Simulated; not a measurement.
**RuO+ (doublet): correlated methods under varied settings**

Aim: run RuO+ (doublet) at one geometry under a spread of methods and options, and see what each costs and gives.

Computed with an electronic-structure code, Gaussian basis. Level: the settings change from run to run.

11 further runs of the same task are left out: 3 for a known fault of the program, 4 that didn't finish, 4 set aside as unsound or not needed.

## Step 1: What is computed

The geometry is a PBE0/def2-TZVP stationary point (not a proven minimum) of the parent state, kept for this charge and spin. No spin-orbit coupling is included. Elements past krypton take def2 core potentials.

2 atoms, charge 1, spin multiplicity 2.

Atoms are counted from 1 here; the program's logs count them from 0.

Bond lengths: Ru1–O2 1.615 Å.

Geometry (Å):

```xyz
2
ORu
Ru    0.0000    0.0000    0.0000
O     0.0000    0.0000    1.6146
```

## Step 2: BCCD(T) on ROHF/def2-SVP

Contents of in.yaml:

```yaml
crystal:
  periodic: [false, false, false]
  atoms:
    - {symbol: Ru, position_ang: [0.000000, 0.000000, 0.000000]}
    - {symbol: O, position_ang: [0.000000, 0.000000, 1.614600]}
basis:
  gaussian: {orbitals: def2-SVP}
total_charge: 1
magnetization: {spin_polarized: false, initial_magnetization: 1}
correlation: {method: bccd_t, electrons: outside_noble_gas}
scf: {lower_state_search: off}
```

Started as:

```console
$ dft run in.yaml --threads 1 --pin off --events-out ev --progress --plain --max-ram 2393MiB
```

What it wrote, shortened:

```text
Functional definition: HF
  name "HF"
  cite "Fock, Z. Phys. 61, 126 (1930) doi:10.1007/BF01340294"
  parent pbe
[...]
462 factors; integrals over basis functions are off by at most 1.3e-3 eV
[...]
mean field -4584.53834551 eV, -168.4786766858 hartree, gradient 2.2e-6 eV, S^2 0.750000; 0 other end points of the search recorded, 0 dependent functions left out
5 core orbitals not correlated: weight in the atoms' cores, before any rotation towards them, 0.988 or more for the frozen orbitals, at most 0.009 for the correlated occupied ones
reference -4584.53834551 eV, -168.4786766858 hartree; 7, 6 occupied and 33, 34 virtual orbitals, 462 factors
second order -11.90016053 eV of doubles, -0.04748986 eV of singles
cycle   1  -8.55112058 eV  change     3.4e0 eV  update   2.8e-1
[...]
cycle  23  -10.73207774 eV  change    2.1e-6 eV  update   7.4e-6
perturbative correction -0.88053524 eV, -0.0323590731 hartree
Total energy: -4596.15095848 eV, -168.9054323412 hartree
Checks for a lower state left out: stability, starts, cluster_reference, orbital_swaps, neighbouring_geometries, increment
```

It took 1.4 s on 1 thread of Arm Neoverse V2, shared host.

From the report: correlation -11.6126 eV; largest double amplitude 0.11.

## Step 3: MP2 on ROHF/def2-SVP

Edit in.yaml of step 2 so:

```diff
@@ -9,3 +9,3 @@
 magnetization: {spin_polarized: false, initial_magnetization: 1}
-correlation: {method: bccd_t, electrons: outside_noble_gas}
-scf: {lower_state_search: off}
+correlation: {method: mp2, electrons: outside_noble_gas}
+output: {forces: true}
```

The command is unchanged.

What it wrote, shortened:

```text
Functional definition: HF
  name "HF"
  cite "Fock, Z. Phys. 61, 126 (1930) doi:10.1007/BF01340294"
  parent pbe
[...]
462 factors; integrals over basis functions are off by at most 1.3e-3 eV
[...]
mean field -4584.53834551 eV, -168.4786766858 hartree, gradient 2.2e-6 eV, S^2 0.750000; 21 other end points of the search recorded, 0 dependent functions left out
[...]
unrestricted determinant -4585.53212238 eV, -168.5151973122 hartree, S^2 1.8737
5 core orbitals not correlated: weight in the atoms' cores, before any rotation towards them, 0.988 or more for the frozen orbitals, at most 0.009 for the correlated occupied ones
reference -4584.53834551 eV, -168.4786766858 hartree; 7, 6 occupied and 33, 34 virtual orbitals, 462 factors
second order -11.90016053 eV of doubles, -0.04748986 eV of singles
[...]
Total energy: -4596.48599590 eV, -168.9177447392 hartree
Atom 0 at     0.000000     0.000000     0.000000 Å, force    -0.000000    -0.000000    -1.266922 eV/Å
Atom 1 at     0.000000     0.000000     1.614600 Å, force     0.000000     0.000000     1.266922 eV/Å
Dipole moment:    -0.000000    -0.000000    -0.449357 e Å
```

Wall time 3.2 s (1 thread of Arm Neoverse V2, shared host).

## Step 4: NEVPT2(3,7)/def2-SVP

Edit in.yaml of step 3 so:

```diff
@@ -9,3 +9,2 @@
 magnetization: {spin_polarized: false, initial_magnetization: 1}
-correlation: {method: mp2, electrons: outside_noble_gas}
-output: {forces: true}
+correlation: {method: sc_nevpt2, electrons: outside_noble_gas, active_space: {window: {electrons: 3, orbitals: 7}}}
```

Same command.

What it wrote, shortened:

```text
Functional definition: HF
  name "HF"
  cite "Fock, Z. Phys. 61, 126 (1930) doi:10.1007/BF01340294"
  parent pbe
[...]
462 factors; integrals over basis functions are off by at most 1.3e-3 eV
[...]
mean field -4584.53834551 eV, -168.4786766858 hartree, gradient 2.2e-6 eV, S^2 0.750000; 21 other end points of the search recorded, 0 dependent functions left out
reference -4584.53834551 eV, -168.4786766858 hartree; 12, 11 occupied and 33, 34 virtual orbitals, 462 factors
state -4586.26477768 eV, -168.5421218977 hartree
state -4586.26477768 eV, -168.5421218977 hartree; corrected -4595.21668661 eV, -168.8710984832 hartree
state -4586.25916046 eV, -168.5419154688 hartree
state -4586.25916046 eV, -168.5419154688 hartree; corrected -4595.10460906 eV, -168.8669797091 hartree
state -4586.26477768 eV, -168.5421218977 hartree; corrected -4595.21668661 eV, -168.8710984832 hartree
the orbitals are reached from a further start. From the first start the search ends at -4586.25832585 eV, -168.5418847973 hartree
Total energy: -4595.21668661 eV, -168.8710984832 hartree
```

It took 19 s on 1 thread of Arm Neoverse V2, shared host.

From the report: 147 determinants; active occupations 1.81, 1.00, 0.19, 0.00, 0.00, 0.00, 0.00.

## Step 5: All runs side by side

| level | correlated | functions | energy (eV) | time |
| --- | --- | --- | --- | --- |
| BCCD(T) on ROHF/def2-SVP | outside noble gas | 45 | -4596.1510 | 1.4 s |
| MP2 on ROHF/def2-SVP | outside noble gas | 45 | -4596.4860 | 3.2 s |
| NEVPT2(3,7)/def2-SVP | outside noble gas | 45 | -4595.2167 | 19 s |

## Step 6: What came out

```
quantity                            value
    runs                                3
quickest  BCCD(T) on ROHF/def2-SVP, 1.4 s
 slowest       NEVPT2(3,7)/def2-SVP, 19 s
```

**Reading.** Total energies in different bases, with other cores or another treatment of relativity can't be set against each other. NEVPT2(3,7)/def2-SVP took 13 times as long as BCCD(T) on ROHF/def2-SVP; the jobs differ in more than the method.
